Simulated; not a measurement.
# YN: how the settings move a relaxation

Question: which choices in the input matter for YN?

Program: an electronic-structure code. Level of theory: reference: DFT, PBE, PAW with the program's default frozen-core files, scalar-relativistic. These are calculated values, not measurements.

## Step 1: Starting point

Symmetry: Fm-3m, No. 225, cubic system. Conventional cell: a = 4.546 Å, b = 4.546 Å, c = 4.546 Å, α = 90.00°, β = 90.00°, γ = 90.00°. Y (site symmetry m-3m) is surrounded by 6 N at 2.27 Å. N (site symmetry m-3m) has 6 Y at 2.27 Å as nearest neighbours.

As a file:

```cif
data_structure
_symmetry_space_group_name_H-M 'P 1'
_symmetry_Int_Tables_number 1
_cell_length_a 3.2143
_cell_length_b 3.2143
_cell_length_c 3.2143
_cell_angle_alpha 60.000
_cell_angle_beta 60.000
_cell_angle_gamma 60.000
_cell_volume 23.48
loop_
_atom_site_label
_atom_site_type_symbol
_atom_site_fract_x
_atom_site_fract_y
_atom_site_fract_z
_atom_site_occupancy
Y1 Y 0.00000 0.00000 0.00000 1
N1 N 0.50000 0.50000 0.50000 1
```

## Step 2: Baseline

The input, input.yaml:

```yaml
crystal:
  lattice:
    - [0.0, 2.2728574375, 2.2728574375]
    - [2.2728574375, 0.0, 2.2728574375]
    - [2.2728574375, 2.2728574375, 0.0]
  atoms:
    - { symbol: "Y", position: [0.0, 0.0, 0.0] }
    - { symbol: "N", position: [0.5, 0.5, 0.5] }
kpoints:
  mp_grid: { grid: [13, 13, 13] }
scf:
  occupations: { method: fermi_dirac, width: 0.05 }
hamiltonian:
  xc: pbe
  pseudopotentials: { kind: paw }
output:
  forces: true
  stress: true
  write_density: true
  write_potential: true
  elf: true
  volumetric_format: npy
relax:
  f_tol: 0.01
  max_steps: 30
```

Command:

```sh
$ dft run input.yaml --threads 1 --pin off --max-ram 2048MiB --backend cpu --events-out ev --progress --plain --runs-dir out
```

The main lines of its log:

```text
[...]
Basis set: ecut = 420 eV, 459 PW (Γ), exchange–correlation on 48×48×48 points (8 copies of the dense FFT grid, shifted against one another)
[...]
k-points: 84 of 2197
[...]
SCF iter   1: F=—  HF=-4235.174733 eV  |F-HF|=—  |Δ(HF+E_count)|=         —  Δρ=2.75e-3  dr2=2.16e-3  ethr=1.77e-3  ⟨swp⟩=5.2  Hψ=5269  notcnv=0
preconditioner: auto → none  [insulator: Δε(μ)=0.120 eV  Ē_g=17.975 eV  σ=0.050 eV  W_gap=0.54  n_scr=8 (ndim 8)  ℏωp=28.7 eV  f_vac=0.000  D(μ)=0.11/eV (n_scr^D=0)  ε∞_Penn≈3.5]
SCF iter   2: F=—  HF=-4235.174262 eV  |F-HF|=—  |Δ(HF+E_count)|=   4.71e-4  Δρ=1.11e-3  dr2=3.12e-4  ethr=1.35e-5  ⟨swp⟩=2.2  Hψ=2108  notcnv=0
[...]
SCF iter   5: F=-4235.174233 eV  HF=-4235.174233 eV  |F-HF|=7.61e-10  |Δ(HF+E_count)|=   1.68e-7  Δρ=4.19e-6  dr2=1.69e-9  ethr=1.29e-9  ⟨swp⟩=2.6  Hψ=1638  notcnv=0
SCF iter   6: F=-4235.174233 eV  HF=-4235.174233 eV  |F-HF|=5.46e-12  |Δ(HF+E_count)|=   1.20e-9  Δρ=2.99e-7  dr2=1.14e-11  ethr=1.05e-11  ⟨swp⟩=4.3  Hψ=4681  notcnv=0
[...]
relax step   1: F+E_penalty+E_count = -4235.17423267 eV  Δ(F+E_penalty+E_count) = +0.000e0 eV  max|allowed force component| = 4.832e-30 eV/Å  Δτ_max = 0.0000 Å  (6 SCF iters, accepted)
[...]
SCF converged after 6 iterations
Free energy (F): -4235.174233 eV
[...]
E sigma→0 (E₀):  -4235.173782 eV
[...]
Fermi energy:    15.256595 eV
[...]
  P = ⅓ Tr σ = 58.5359 GPa (585.359 kbar)
[...]
--- Relaxed structure (1 steps of the walk, 1 accepted, 0 SCFs on fresh bases) ---
[...]
```

It took 2.2 s on 1 thread of Arm Neoverse V1, shared host; peak memory 0.31 GiB.

## Step 3: Changed: eigensolver.kind davidson, pseudopotentials.kind nc, ecutrho_ratio 4

Edit input.yaml of step 2 so:

```diff
@@ -12,5 +12,6 @@
   occupations: { method: fermi_dirac, width: 0.05 }
+  eigensolver: { kind: davidson }
 hamiltonian:
   xc: pbe
-  pseudopotentials: { kind: paw }
+  pseudopotentials: { kind: nc }
 output:
@@ -25 +26,3 @@
   max_steps: 30
+basis:
+  ecutrho_ratio: 4
```

Command:

```sh
$ dft run input.yaml --threads 1 --pin off --max-ram 2048MiB --backend cpu --events-out ev --progress --plain --runs-dir out
```

Standard output, cut to the lines that bear on the results:

```text
Warning: output.stress: scf.convergence.dr2_threshold = 1e-7 eV (the SCF's general default) is looser than the 2e-10 eV advised for a printed stress (1e-10 eV for each atom of the cell: 2). What an SCF threshold leaves in a stress goes as its square root, and in the free energy as the [...]
Pseudopotentials: kind: nc
Pseudopotential: Y, nc, valence charge 11, recommended cutoff 979.609905 eV (normal), Y.nc.paw
Pseudopotential: N, nc, valence charge 5, recommended cutoff 1240 eV (normal), N.nc.paw
Functional definition: PBE
[...]
Crystal: 2 atoms, lattice volume = 23.483 Å³
Basis set: ecut = 1240 eV, 2277 PW (Γ), exchange–correlation on 80×80×80 points (8 copies of the dense FFT grid, shifted against one another)
Bands: 12, of which v1, the nominal top of the filled ones, is band 8 counted from 1 (7 counted from 0)
Symmetry: 48 space group operations
Space group: Fm-3m (ITA 225), of the structure as read, at distance tolerance 2.9e-5 Å
k-points: 84 of 2197
[...]
SCF iter   1: F=—  HF=-1407.248938 eV  |F-HF|=—  |Δ(HF+E_count)|=         —  Δρ=7.68e-2  dr2=1.66e0  ethr=1.00e-1  ⟨swp⟩=3.6  Hψ=2791  notcnv=0
[...]
SCF iter   7: F=-1406.958699 eV  HF=-1406.958699 eV  |F-HF|=5.76e-9  |Δ(HF+E_count)|=   1.18e-7  Δρ=1.88e-5  dr2=1.49e-8  ethr=1.78e-9  ⟨swp⟩=4.0  Hψ=2484  notcnv=0  defer=1
[...]
relax step   1: F+E_penalty+E_count = -1406.95869856 eV  Δ(F+E_penalty+E_count) = +0.000e0 eV  max|allowed force component| = 2.084e-29 eV/Å  Δτ_max = 0.0000 Å  (7 SCF iters, accepted)
NSCF: frozen V_eff on 84 k-points
[...]
SCF converged after 7 iterations
Free energy (F): -1406.958699 eV
[...]
E sigma→0 (E₀):  -1406.958243 eV
Entropy (-TS):   -0.000911 eV (-0.455 meV/atom)
Fermi energy:    15.520128 eV
[...]
--- Forces (eV/Å), atoms counted from 1 ---
  atom   1  Y     -0.00000000    -0.00000000     0.00000000
  atom   2  N      0.00000000    -0.00000000     0.00000000
[...]
--- Stress (GPa, compression-positive) ---
       58.591539      -0.000000      -0.000000
       -0.000000      58.591539      -0.000000
       -0.000000       0.000000      58.591539
  P = ⅓ Tr σ = 58.5915 GPa (585.915 kbar)
--- Band table (eV; the first three rows and the last of 84) ---
  k-point 0: bands = ["-24.3670", "-3.7267", "-3.7267", "-3.7267", "2.2154", "15.5766", "15.5766", "15.5766", "19.0087", "19.0087", "19.0087", "21.5950"]
[...]
--- Relaxed structure (1 steps of the walk, 1 accepted, 0 SCFs on fresh bases) ---
  F+E_penalty+E_count = -1406.95869856 eV   max|allowed force component| = 2.084e-29 eV/Å
  atoms:
    - { symbol: Y, position: [0.0, 0.0, 0.0] }
    - { symbol: N, position: [0.5, 0.5, 0.5] }
```

It took 8.8 s on 1 thread of Arm Neoverse V1, shared host; peak memory 0.34 GiB.

After a change of potentials the difference of the totals has no physical meaning. Cost: 7 SCF cycles against 6, 8.8 s against 2.2 s.

## Step 4: Changed: eigensolver.kind davidson

Edit input.yaml of step 2 so:

```diff
@@ -12,2 +12,3 @@
   occupations: { method: fermi_dirac, width: 0.05 }
+  eigensolver: { kind: davidson }
 hamiltonian:
@@ -18,6 +19,2 @@
   stress: true
-  write_density: true
-  write_potential: true
-  elf: true
-  volumetric_format: npy
 relax:
```

Command:

```sh
$ dft run input.yaml --threads 1 --pin off --max-ram 2048MiB --backend cpu --events-out ev --progress --plain --runs-dir out
```

Standard output, cut to the lines that bear on the results:

```text
Warning: output.stress: scf.convergence.dr2_threshold = 1e-7 eV (the SCF's general default) is looser than the 2e-10 eV advised for a printed stress (1e-10 eV for each atom of the cell: 2). What an SCF threshold leaves in a stress goes as its square root, and in the free energy as the [...]
Pseudopotentials: kind: paw
Pseudopotential: Y, paw, valence charge 11, recommended cutoff 420 eV (normal)
Pseudopotential: N, paw, valence charge 5, recommended cutoff 420 eV (normal)
[... 1 set-up line as earlier in the session ...]
[...]
Crystal: 2 atoms, lattice volume = 23.483 Å³
Basis set: ecut = 420 eV, 459 PW (Γ), exchange–correlation on 48×48×48 points (8 copies of the dense FFT grid, shifted against one another)
Bands: 12, of which v1, the nominal top of the filled ones, is band 8 counted from 1 (7 counted from 0)
[... 2 set-up lines as earlier in the session ...]
k-points: 84 of 2197
[...]
SCF iter   6: F=-4235.174233 eV  HF=-4235.174233 eV  |F-HF|=4.55e-11  |Δ(HF+E_count)|=  5.49e-10  Δρ=1.02e-6  dr2=5.68e-11  ethr=1.40e-11  ⟨swp⟩=3.0  Hψ=2228  notcnv=0
[...]
relax step   1: F+E_penalty+E_count = -4235.17423267 eV  Δ(F+E_penalty+E_count) = +0.000e0 eV  max|allowed force component| = 8.152e-30 eV/Å  Δτ_max = 0.0000 Å  (6 SCF iters, accepted)
SCF converged after 6 iterations
Free energy (F): -4235.174233 eV
[...]
E sigma→0 (E₀):  -4235.173782 eV
Entropy (-TS):   -0.000901 eV (-0.450 meV/atom)
Fermi energy:    15.256592 eV
[...]
--- Forces (eV/Å), atoms counted from 1 ---
  atom   1  Y     -0.00000000     0.00000000    -0.00000000
  atom   2  N      0.00000000    -0.00000000    -0.00000000
[...]
--- Stress (GPa, compression-positive) ---
       58.535919       0.000000       0.000000
        0.000000      58.535919      -0.000000
       -0.000000       0.000000      58.535919
  P = ⅓ Tr σ = 58.5359 GPa (585.359 kbar)
--- Relaxed structure (1 steps of the walk, 1 accepted, 0 SCFs on fresh bases) ---
  F+E_penalty+E_count = -4235.17423267 eV   max|allowed force component| = 8.152e-30 eV/Å
  atoms:
    - { symbol: Y, position: [0.0, 0.0, 0.0] }
    - { symbol: N, position: [0.5, 0.5, 0.5] }
```

Wall time 1.6 s (1 thread of Arm Neoverse V1, shared host); peak memory 0.29 GiB.

Energy and cycle count are those of the reference, so the change (solver) left the result and the number of cycles as they were.

## Step 5: Comparison

```
                                                                    run     ending   energy change  pressure (GPa)  gap (eV)  force (eV/Å)  cycles   time
                                                              reference  converged               0            58.5      0.00          0.00       6  2.2 s
1: eigensolver.kind davidson, pseudopotentials.kind nc, ecutrho_ratio 4  converged  not comparable            58.6      0.00          0.00       7  8.8 s
                                           2: eigensolver.kind davidson  converged    0.0 meV/atom            58.5      0.00          0.00       6  1.6 s
```

Times don't compare one to one where runs were asked for different outputs or read a saved state (see the inputs); cycles may leave out searches for a lower state.

What this shows: «eigensolver.kind davidson» leaves the energy as it was. The pressure spans 58.5 to 58.6 GPa over the reference and the converged variants. The structure is not at rest: the sound run finds 59 GPa, so these are no properties of the relaxed crystal. Symmetry fixes the atoms and the cell is held, so no setting can move this relaxation. 
